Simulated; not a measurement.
# The tellurium atom (triplet): density functionals in def2-SVPD

What do functionals of several rungs give for the tellurium atom (triplet)?

Program: an electronic-structure code, Gaussian basis. Level of theory: def2-SVPD, all electrons in the functionals, frozen cores in the correlation of double hybrids and RPA. These are calculated values, not measurements.

The runs, in order: SPW92, PBE, BLYP, revPBE, r2SCAN, B97M-V, PBE0, B3LYP, r2SCANh, r2SCAN0, BHLYP, CAM-B3LYP, wB97X-V, wB97M-V, HSE06, B2PLYP, PBE-QIDH, RPA-PBE.

## (1) The atom

A free atom, in its lowest state of this spin that the program finds. No spin-orbit coupling is included. Elements past krypton take def2 core potentials.

1 atom, charge 0, spin multiplicity 3.

No dispersion term is added; B97M-V, wB97X-V, wB97M-V hold VV10 nonlocal correlation. B3LYP takes the VWN-RPA correlation. HSE06 is the plane-wave form.

## (2) SPW92 (unrestricted)

in.yaml reads:

```yaml
crystal:
  periodic: [false, false, false]
  atoms:
    - {symbol: Te, position_ang: [0.000000, 0.000000, 0.000000]}
basis:
  gaussian: {orbitals: def2-SVPD}
magnetization: {spin_polarized: true, initial_magnetization: 2}
hamiltonian: {xc: {name: SPW92}}
```

Command:

```bash
dft run in.yaml --threads 1 --pin off --events-out ev --progress --plain --max-ram 2393MiB
```

Standard output:

```text
Functional definition: SPW92
  name "SPW92"
  cite "Dirac, Proc. Camb. Phil. Soc. 26, 376 (1930) doi:10.1017/S0305004100016108"
  cite "Slater, Phys. Rev. 81, 385 (1951) doi:10.1103/PhysRev.81.385"
  cite "Perdew & Wang, Phys. Rev. B 45, 13244 (1992) doi:10.1103/PhysRevB.45.13244"
  exchange = slater_x
  correlation = pw_c
345 factors; their error is unknown
mean field evaluation 1: about -7280.7959 eV, gradient 2.9e0 eV
mean field evaluation 2: about -7280.7712 eV, gradient 3.5e0 eV
mean field evaluation 4: about -7280.8448 eV, gradient 1.8e0 eV
mean field evaluation 8: about -7280.8418 eV, gradient 1.9e0 eV
mean field evaluation 16: about -7280.8754 eV, gradient 2.9e-2 eV
mean field evaluation 32: about -7280.8754 eV, gradient 2.1e-5 eV
mean field -7280.87539026 eV, -267.5672354375 hartree, gradient 3.5e-5 eV, S^2 2.001029; 4 other end points of the search recorded, 0 dependent functions left out
reference -7280.87543086 eV, -267.5672369297 hartree; 13, 11 occupied and 22, 24 virtual orbitals, 345 factors
Total energy: -7280.87543086 eV, -267.5672369297 hartree
```

Run time: 0.57 s. Hardware: 1 thread of Intel Xeon 6975P-C, shared host.

From the report: ⟨S²⟩ of the determinant 2.001 (pure triplet: 2.00).

## (3) PBE (unrestricted)

in.yaml: that of step 2 with these lines changed.

```diff
@@ -7,2 +7,3 @@
 magnetization: {spin_polarized: true, initial_magnetization: 2}
-hamiltonian: {xc: {name: SPW92}}
+hamiltonian: {xc: {name: PBE}}
+output: {orbitals: {seedname: orbitals}}
```

The command is unchanged.

Standard output:

```text
Functional definition: PBE
  name "PBE"
  cite "Perdew, Burke & Ernzerhof, Phys. Rev. Lett. 77, 3865 (1996) doi:10.1103/PhysRevLett.77.3865"
  parent pbe
  parameter kappa = 0.804
  parameter beta = 0.06672455060314922
  exchange = pbe_x(kappa = kappa, mu = beta*pi^2/3)
  correlation = pbe_c(beta = beta)
345 factors; their error is unknown
mean field evaluation 1: about -7291.6218 eV, gradient 2.9e0 eV
mean field evaluation 2: about -7291.5906 eV, gradient 3.6e0 eV
mean field evaluation 4: about -7291.6953 eV, gradient 8.7e-1 eV
mean field evaluation 8: about -7291.7010 eV, gradient 1.4e-3 eV
mean field evaluation 16: about -7291.6107 eV, gradient 3.0e0 eV
mean field evaluation 32: about -7291.7010 eV, gradient 6.8e-5 eV
mean field -7291.70097478 eV, -267.9650683308 hartree, gradient 2.3e-5 eV, S^2 2.001777; 2 other end points of the search recorded, 0 dependent functions left out
reference -7291.70101921 eV, -267.9650699634 hartree; 13, 11 occupied and 22, 24 virtual orbitals, 345 factors
Total energy: -7291.70101921 eV, -267.9650699634 hartree
```

Wall time 0.66 s (1 thread of Intel Xeon 6975P-C, shared host).

From the report: ⟨S²⟩ of the determinant 2.002 (pure triplet: 2.00).

## (4) BLYP (unrestricted)

in.yaml: that of step 3 with these lines changed.

```diff
@@ -7,3 +7,2 @@
 magnetization: {spin_polarized: true, initial_magnetization: 2}
-hamiltonian: {xc: {name: PBE}}
-output: {orbitals: {seedname: orbitals}}
+hamiltonian: {xc: {name: BLYP}}
```

The command is unchanged.

Standard output:

```text
Functional definition: BLYP
  name "BLYP"
  cite "Becke, Phys. Rev. A 38, 3098 (1988) doi:10.1103/PhysRevA.38.3098"
  cite "Lee, Yang & Parr, Phys. Rev. B 37, 785 (1988) doi:10.1103/PhysRevB.37.785"
  parameter beta = 0.0042
  parameter a = 0.04918
  parameter b = 0.132
  parameter c = 0.2533
  parameter d = 0.349
  exchange = b88_x(beta = beta)
  correlation = lyp_c(a = a, b = b, c = c, d = d)
345 factors; their error is unknown
mean field evaluation 1: about -7290.5323 eV, gradient 3.1e0 eV
mean field evaluation 2: about -7290.5052 eV, gradient 3.7e0 eV
mean field evaluation 4: about -7290.6014 eV, gradient 1.4e0 eV
mean field evaluation 8: about -7290.6017 eV, gradient 1.4e0 eV
mean field evaluation 16: about -7290.5370 eV, gradient 2.9e0 eV
mean field evaluation 32: about -7290.6202 eV, gradient 8.4e-4 eV
mean field -7290.62007438 eV, -267.9253459736 hartree, gradient 5.2e-5 eV, S^2 2.001428; 3 other end points of the search recorded, 0 dependent functions left out
reference -7290.62030472 eV, -267.9253544384 hartree; 13, 11 occupied and 22, 24 virtual orbitals, 345 factors
Total energy: -7290.62030472 eV, -267.9253544384 hartree
```

Run time: 0.84 s. Hardware: 1 thread of Intel Xeon 6975P-C, shared host.

From the report: ⟨S²⟩ of the determinant 2.001 (pure triplet: 2.00).

## (5) revPBE (unrestricted)

in.yaml: that of step 4 with these lines changed.

```diff
@@ -7,2 +7,2 @@
 magnetization: {spin_polarized: true, initial_magnetization: 2}
-hamiltonian: {xc: {name: BLYP}}
+hamiltonian: {xc: {name: revPBE}}
```

Launched as before.

Standard output:

```text
Functional definition: revPBE
  name "revPBE"
  cite "Zhang & Yang, Phys. Rev. Lett. 80, 890 (1998) doi:10.1103/PhysRevLett.80.890"
  cite "Perdew, Burke & Ernzerhof, Phys. Rev. Lett. 77, 3865 (1996) doi:10.1103/PhysRevLett.77.3865"
  parameter kappa = 1.245
  parameter beta = 0.06672455060314922
  exchange = pbe_x(kappa = kappa, mu = beta*pi^2/3)
  correlation = pbe_c(beta = beta)
345 factors; their error is unknown
mean field evaluation 1: about -7293.1710 eV, gradient 2.9e0 eV
mean field evaluation 2: about -7293.2263 eV, gradient 2.1e0 eV
mean field evaluation 4: about -7293.2510 eV, gradient 3.2e-2 eV
mean field evaluation 8: about -7293.2495 eV, gradient 1.2e-4 eV
mean field evaluation 16: about -7293.2495 eV, gradient 1.0e-4 eV
mean field -7293.24950778 eV, -268.0219758687 hartree, gradient 3.7e-6 eV, S^2 2.002202; 1 other end points of the search recorded, 0 dependent functions left out
reference -7293.24956269 eV, -268.0219778867 hartree; 13, 11 occupied and 22, 24 virtual orbitals, 345 factors
Total energy: -7293.24956269 eV, -268.0219778867 hartree
```

It took 0.54 s on 1 thread of Intel Xeon 6975P-C, shared host.

From the report: ⟨S²⟩ of the determinant 2.002 (pure triplet: 2.00).

## (6) r2SCAN (unrestricted)

in.yaml: that of step 5 with these lines changed.

```diff
@@ -7,2 +7,2 @@
 magnetization: {spin_polarized: true, initial_magnetization: 2}
-hamiltonian: {xc: {name: revPBE}}
+hamiltonian: {xc: {name: r2SCAN}}
```

Same command.

Standard output:

```text
Functional definition: r2SCAN
  name "r2SCAN"
  cite "Furness, Kaplan, Ning, Perdew & Sun, J. Phys. Chem. Lett. 11, 8208 (2020) doi:10.1021/acs.jpclett.0c02405"
  cite "Furness, Kaplan, Ning, Perdew & Sun, J. Phys. Chem. Lett. 11, 9248 (2020) doi:10.1021/acs.jpclett.0c03077"
  parent r2scan
  parameter k0 = 0.174
  parameter k1 = 0.065
  parameter a1 = 4.9479
  exchange = r2scan_x(k0 = k0, k1 = k1, a1 = a1)
  correlation = r2scan_c
345 factors; their error is unknown
mean field evaluation 1: about -7294.7605 eV, gradient 2.9e0 eV
mean field evaluation 2: about -7294.8267 eV, gradient 1.5e0 eV
mean field evaluation 4: about -7294.8375 eV, gradient 3.4e-2 eV
mean field evaluation 8: about -7294.8350 eV, gradient 4.4e-4 eV
mean field evaluation 16: about -7294.8350 eV, gradient 1.6e-4 eV
mean field evaluation 32: about -7294.8350 eV, gradient 4.9e-5 eV
mean field -7294.83495338 eV, -268.0802399201 hartree, gradient 9.6e-6 eV, S^2 2.004125; 5 other end points of the search recorded, 0 dependent functions left out
reference -7294.83497637 eV, -268.0802407649 hartree; 13, 11 occupied and 22, 24 virtual orbitals, 345 factors
Total energy: -7294.83497637 eV, -268.0802407649 hartree
```

Run time: 2.2 s. Hardware: 1 thread of Intel Xeon 6975P-C, shared host.

From the report: ⟨S²⟩ of the determinant 2.004 (pure triplet: 2.00).

## (7) B97M-V (unrestricted)

in.yaml: that of step 6 with these lines changed.

```diff
@@ -7,2 +7,2 @@
 magnetization: {spin_polarized: true, initial_magnetization: 2}
-hamiltonian: {xc: {name: r2SCAN}}
+hamiltonian: {xc: {name: B97M-V}}
```

Same command.

Standard output (excerpt; [...] marks lines left out):

```text
Functional definition: B97M-V
  name "B97M-V"
  cite "Mardirossian & Head-Gordon, J. Chem. Phys. 142, 074111 (2015) doi:10.1063/1.4907719"
  cite "Becke, J. Chem. Phys. 107, 8554 (1997) doi:10.1063/1.475007"
  cite "Vydrov & Van Voorhis, J. Chem. Phys. 133, 244103 (2010) doi:10.1063/1.3521275"
  # Of w^i u^j: cxij and so on, Table III.
[...]
  gx(w, u) = cx00 + cx01*u + cx02*u^2 + (cx10 + cx11*u)*w
  gss(w, u) = css00 + css02*u^2 + css10*w + (css32*w^3 + css42*w^4)*u^2
  gos(w, u) = cos00 + cos01*u + cos03*u^3 + cos10*w + cos32*w^3*u^2
[...]
      + integral(e_c_pw_mod_opposite_spin*gos(b97_w_opposite, b97_u_opposite)) + vv10(b, c)
345 factors; their error is unknown
[...]
mean field -7291.69234566 eV, -267.9647512163 hartree, gradient 4.7e-6 eV, S^2 2.003384; 1 other end points of the search recorded, 0 dependent functions left out
reference -7291.69241269 eV, -267.9647536798 hartree; 13, 11 occupied and 22, 24 virtual orbitals, 345 factors
Total energy: -7291.69241269 eV, -267.9647536798 hartree
```

Run time: 2 s. Hardware: 1 thread of Intel Xeon 6975P-C, shared host.

From the report: ⟨S²⟩ of the determinant 2.003 (pure triplet: 2.00).

## (8) PBE0 (unrestricted)

in.yaml: that of step 7 with these lines changed.

```diff
@@ -7,2 +7,3 @@
 magnetization: {spin_polarized: true, initial_magnetization: 2}
-hamiltonian: {xc: {name: B97M-V}}
+hamiltonian: {xc: {name: PBE0}}
+output: {orbitals: {seedname: orbitals}}
```

The command is unchanged.

Standard output:

```text
Functional definition: PBE0
  name "PBE0"
  cite "Adamo & Barone, J. Chem. Phys. 110, 6158 (1999) doi:10.1063/1.478522"
  cite "Perdew, Burke & Ernzerhof, Phys. Rev. Lett. 77, 3865 (1996) doi:10.1103/PhysRevLett.77.3865"
  parent pbe
  parameter a = 0.25
  parameter kappa = 0.804
  parameter beta = 0.06672455060314922
  exchange = (1 - a)*pbe_x(kappa = kappa, mu = beta*pi^2/3) + a*exact_x
  correlation = pbe_c(beta = beta)
192 factors; integrals over basis functions are off by at most 2.6e-4 eV
mean field evaluation 1: about -7292.2507 eV, gradient 2.4e0 eV
mean field evaluation 2: about -7292.2952 eV, gradient 1.0e0 eV
mean field evaluation 4: about -7292.3004 eV, gradient 2.6e-1 eV
mean field evaluation 8: about -7292.3007 eV, gradient 4.0e-4 eV
mean field -7292.30071950 eV, -267.9871085425 hartree, gradient 1.9e-5 eV, S^2 2.002751; 0 other end points of the search recorded, 0 dependent functions left out
reference -7292.30075216 eV, -267.9871097430 hartree; 13, 11 occupied and 22, 24 virtual orbitals, 192 factors
Total energy: -7292.30075216 eV, -267.9871097430 hartree
```

Run time: 0.42 s. Hardware: 1 thread of Intel Xeon 6975P-C, shared host.

From the report: ⟨S²⟩ of the determinant 2.003 (pure triplet: 2.00).

## (9) B3LYP (unrestricted)

in.yaml: that of step 8 with these lines changed.

```diff
@@ -7,3 +7,2 @@
 magnetization: {spin_polarized: true, initial_magnetization: 2}
-hamiltonian: {xc: {name: PBE0}}
-output: {orbitals: {seedname: orbitals}}
+hamiltonian: {xc: {name: B3LYP}}
```

Same command.

Standard output (excerpt; [...] marks lines left out):

```text
Functional definition: B3LYP
  name "B3LYP"
  cite "Stephens, Devlin, Chabalowski & Frisch, J. Phys. Chem. 98, 11623 (1994) doi:10.1021/j100096a001"
  cite "Becke, Phys. Rev. A 38, 3098 (1988) doi:10.1103/PhysRevA.38.3098"
  cite "Lee, Yang & Parr, Phys. Rev. B 37, 785 (1988) doi:10.1103/PhysRevB.37.785"
  cite "Vosko, Wilk & Nusair, Can. J. Phys. 58, 1200 (1980) doi:10.1139/p80-159"
[...]
192 factors; integrals over basis functions are off by at most 2.6e-4 eV
[...]
mean field -7294.44504531 eV, -268.0659110626 hartree, gradient 9.3e-6 eV, S^2 2.001990; 1 other end points of the search recorded, 0 dependent functions left out
reference -7294.44522460 eV, -268.0659176516 hartree; 13, 11 occupied and 22, 24 virtual orbitals, 192 factors
Total energy: -7294.44522460 eV, -268.0659176516 hartree
```

It took 0.72 s on 1 thread of Intel Xeon 6975P-C, shared host.

From the report: ⟨S²⟩ of the determinant 2.002 (pure triplet: 2.00).

## (10) r2SCANh (unrestricted)

in.yaml: that of step 9 with these lines changed.

```diff
@@ -7,2 +7,2 @@
 magnetization: {spin_polarized: true, initial_magnetization: 2}
-hamiltonian: {xc: {name: B3LYP}}
+hamiltonian: {xc: {name: r2SCANh}}
```

The command is unchanged.

Standard output (excerpt; [...] marks lines left out):

```text
Functional definition: r2SCANh
  name "r2SCANh"
  cite "Bursch, Neugebauer, Ehlert & Grimme, J. Chem. Phys. 156, 134105 (2022) doi:10.1063/5.0086040"
  cite "Furness, Kaplan, Ning, Perdew & Sun, J. Phys. Chem. Lett. 11, 8208 (2020) doi:10.1021/acs.jpclett.0c02405"
  cite "Furness, Kaplan, Ning, Perdew & Sun, J. Phys. Chem. Lett. 11, 9248 (2020) doi:10.1021/acs.jpclett.0c03077"
  parent r2scan
[...]
192 factors; integrals over basis functions are off by at most 2.6e-4 eV
[...]
mean field -7294.57495339 eV, -268.0706850965 hartree, gradient 2.2e-5 eV, S^2 2.004328; 3 other end points of the search recorded, 0 dependent functions left out
reference -7294.57497389 eV, -268.0706858500 hartree; 13, 11 occupied and 22, 24 virtual orbitals, 192 factors
Total energy: -7294.57497389 eV, -268.0706858500 hartree
```

Wall time 1.8 s (1 thread of Intel Xeon 6975P-C, shared host).

From the report: ⟨S²⟩ of the determinant 2.004 (pure triplet: 2.00).

## (11) r2SCAN0 (unrestricted)

in.yaml: that of step 10 with these lines changed.

```diff
@@ -7,2 +7,2 @@
 magnetization: {spin_polarized: true, initial_magnetization: 2}
-hamiltonian: {xc: {name: r2SCANh}}
+hamiltonian: {xc: {name: r2SCAN0}}
```

Launched as before.

Standard output (excerpt; [...] marks lines left out):

```text
Functional definition: r2SCAN0
  name "r2SCAN0"
  cite "Bursch, Neugebauer, Ehlert & Grimme, J. Chem. Phys. 156, 134105 (2022) doi:10.1063/5.0086040"
  cite "Furness, Kaplan, Ning, Perdew & Sun, J. Phys. Chem. Lett. 11, 8208 (2020) doi:10.1021/acs.jpclett.0c02405"
  cite "Furness, Kaplan, Ning, Perdew & Sun, J. Phys. Chem. Lett. 11, 9248 (2020) doi:10.1021/acs.jpclett.0c03077"
  parent r2scan
[...]
192 factors; integrals over basis functions are off by at most 2.6e-4 eV
[...]
mean field -7294.18817440 eV, -268.0564712310 hartree, gradient 8.7e-6 eV, S^2 2.004643; 0 other end points of the search recorded, 0 dependent functions left out
reference -7294.18819140 eV, -268.0564718556 hartree; 13, 11 occupied and 22, 24 virtual orbitals, 192 factors
Total energy: -7294.18819140 eV, -268.0564718556 hartree
```

Run time: 1 s. Hardware: 1 thread of Intel Xeon 6975P-C, shared host.

From the report: ⟨S²⟩ of the determinant 2.005 (pure triplet: 2.00).

## (12) BHLYP (unrestricted)

in.yaml: that of step 11 with these lines changed.

```diff
@@ -7,2 +7,2 @@
 magnetization: {spin_polarized: true, initial_magnetization: 2}
-hamiltonian: {xc: {name: r2SCAN0}}
+hamiltonian: {xc: {name: BHLYP}}
```

Same command.

Standard output:

```text
Functional definition: BHLYP
  name "BHLYP"
  cite "Becke, J. Chem. Phys. 98, 1372 (1993) doi:10.1063/1.464304"
  cite "Becke, Phys. Rev. A 38, 3098 (1988) doi:10.1103/PhysRevA.38.3098"
  cite "Lee, Yang & Parr, Phys. Rev. B 37, 785 (1988) doi:10.1103/PhysRevB.37.785"
  parameter a = 0.5
  exchange = (1 - a)*b88_x + a*exact_x
  correlation = lyp_c
192 factors; integrals over basis functions are off by at most 2.6e-4 eV
mean field evaluation 1: about -7290.6171 eV, gradient 2.3e0 eV
mean field evaluation 2: about -7290.6614 eV, gradient 6.3e-1 eV
mean field evaluation 4: about -7290.6627 eV, gradient 6.3e-1 eV
mean field evaluation 8: about -7290.6664 eV, gradient 3.8e-3 eV
mean field evaluation 16: about -7290.6664 eV, gradient 5.3e-5 eV
mean field -7290.66643081 eV, -267.9270495410 hartree, gradient 5.3e-5 eV, S^2 2.003178; 0 other end points of the search recorded, 0 dependent functions left out
reference -7290.66655108 eV, -267.9270539610 hartree; 13, 11 occupied and 22, 24 virtual orbitals, 192 factors
Total energy: -7290.66655108 eV, -267.9270539610 hartree
```

Run time: 0.42 s. Hardware: 1 thread of Intel Xeon 6975P-C, shared host.

From the report: ⟨S²⟩ of the determinant 2.003 (pure triplet: 2.00).

## (13) CAM-B3LYP (unrestricted)

in.yaml: that of step 12 with these lines changed.

```diff
@@ -7,2 +7,2 @@
 magnetization: {spin_polarized: true, initial_magnetization: 2}
-hamiltonian: {xc: {name: BHLYP}}
+hamiltonian: {xc: {name: CAM-B3LYP}}
```

Launched as before.

Standard output (excerpt; [...] marks lines left out):

```text
Functional definition: CAM-B3LYP
  name "CAM-B3LYP"
  cite "Yanai, Tew & Handy, Chem. Phys. Lett. 393, 51 (2004) doi:10.1016/j.cplett.2004.06.011"
  cite "Iikura, Tsuneda, Yanai & Hirao, J. Chem. Phys. 115, 3540 (2001) doi:10.1063/1.1383587"
  cite "Becke, Phys. Rev. A 38, 3098 (1988) doi:10.1103/PhysRevA.38.3098"
  cite "Lee, Yang & Parr, Phys. Rev. B 37, 785 (1988) doi:10.1103/PhysRevB.37.785"
  cite "Vosko, Wilk & Nusair, Can. J. Phys. 58, 1200 (1980) doi:10.1139/p80-159"
[...]
  # Exact exchange under (alpha + beta erf(omega r))/r, Becke's under what is left of 1/r.
[...]
192 factors; integrals over basis functions are off by at most 2.6e-4 eV
79 factors; integrals over basis functions are off by at most 3.5e-4 eV
[...]
mean field -7291.95889448 eV, -267.9745467050 hartree, gradient 4.8e-5 eV, S^2 2.002456; 0 other end points of the search recorded, 0 dependent functions left out
reference -7291.95898173 eV, -267.9745499111 hartree; 13, 11 occupied and 22, 24 virtual orbitals, 192 factors
Total energy: -7291.95898173 eV, -267.9745499111 hartree
```

Wall time 0.48 s (1 thread of Intel Xeon 6975P-C, shared host).

From the report: ⟨S²⟩ of the determinant 2.002 (pure triplet: 2.00).

## (14) wB97X-V (unrestricted)

in.yaml: that of step 13 with these lines changed.

```diff
@@ -7,2 +7,2 @@
 magnetization: {spin_polarized: true, initial_magnetization: 2}
-hamiltonian: {xc: {name: CAM-B3LYP}}
+hamiltonian: {xc: {name: wB97X-V}}
```

Same command.

Standard output (excerpt; [...] marks lines left out):

```text
Functional definition: wB97X-V
  name "wB97X-V"
  cite "Mardirossian & Head-Gordon, Phys. Chem. Chem. Phys. 16, 9904 (2014) doi:10.1039/C3CP54374A"
  cite "Becke, J. Chem. Phys. 107, 8554 (1997) doi:10.1063/1.475007"
  cite "Vydrov & Van Voorhis, J. Chem. Phys. 133, 244103 (2010) doi:10.1063/1.3521275"
[...]
      + integral(e_c_pw_opposite_spin*poly(b97_u_opposite, cos0, cos1)) + vv10(b, c)
192 factors; integrals over basis functions are off by at most 2.6e-4 eV
80 factors; integrals over basis functions are off by at most 1.4e-4 eV
[...]
mean field -7291.47622575 eV, -267.9568089561 hartree, gradient 2.3e-5 eV, S^2 2.002548; 0 other end points of the search recorded, 0 dependent functions left out
reference -7291.47622465 eV, -267.9568089158 hartree; 13, 11 occupied and 22, 24 virtual orbitals, 192 factors
Total energy: -7291.47622465 eV, -267.9568089158 hartree
```

Run time: 1.5 s. Hardware: 1 thread of Intel Xeon 6975P-C, shared host.

From the report: ⟨S²⟩ of the determinant 2.003 (pure triplet: 2.00).

## (15) wB97M-V (unrestricted)

in.yaml: that of step 14 with these lines changed.

```diff
@@ -7,2 +7,3 @@
 magnetization: {spin_polarized: true, initial_magnetization: 2}
-hamiltonian: {xc: {name: wB97X-V}}
+hamiltonian: {xc: {name: wB97M-V}}
+output: {orbitals: {seedname: orbitals}}
```

Launched as before.

Standard output (excerpt; [...] marks lines left out):

```text
Functional definition: wB97M-V
  name "wB97M-V"
  cite "Mardirossian & Head-Gordon, J. Chem. Phys. 144, 214110 (2016) doi:10.1063/1.4952647"
  cite "Becke, J. Chem. Phys. 107, 8554 (1997) doi:10.1063/1.475007"
  cite "Vydrov & Van Voorhis, J. Chem. Phys. 133, 244103 (2010) doi:10.1063/1.3521275"
  # Of w^i u^j: cxij and so on, Table III.
[...]
  gx(w, u) = 1 - cx + cx01*u + cx10*w
  gss(w, u) = css00 + css04*u^4 + css10*w + css20*w^2 + css43*w^4*u^3
  gos(w, u) = cos00 + cos10*w + (cos20 + cos21*u)*w^2 + (cos60 + cos61*u)*w^6
[...]
      + integral(e_c_pw_mod_opposite_spin*gos(b97_w_opposite, b97_u_opposite)) + vv10(b, c)
192 factors; integrals over basis functions are off by at most 2.6e-4 eV
80 factors; integrals over basis functions are off by at most 1.4e-4 eV
[...]
mean field -7291.32365557 eV, -267.9512021054 hartree, gradient 1.8e-5 eV, S^2 2.002727; 0 other end points of the search recorded, 0 dependent functions left out
reference -7291.32370504 eV, -267.9512039235 hartree; 13, 11 occupied and 22, 24 virtual orbitals, 192 factors
Total energy: -7291.32370504 eV, -267.9512039235 hartree
```

Wall time 1.8 s (1 thread of Intel Xeon 6975P-C, shared host).

From the report: ⟨S²⟩ of the determinant 2.003 (pure triplet: 2.00).

[end of part 1 of 2]
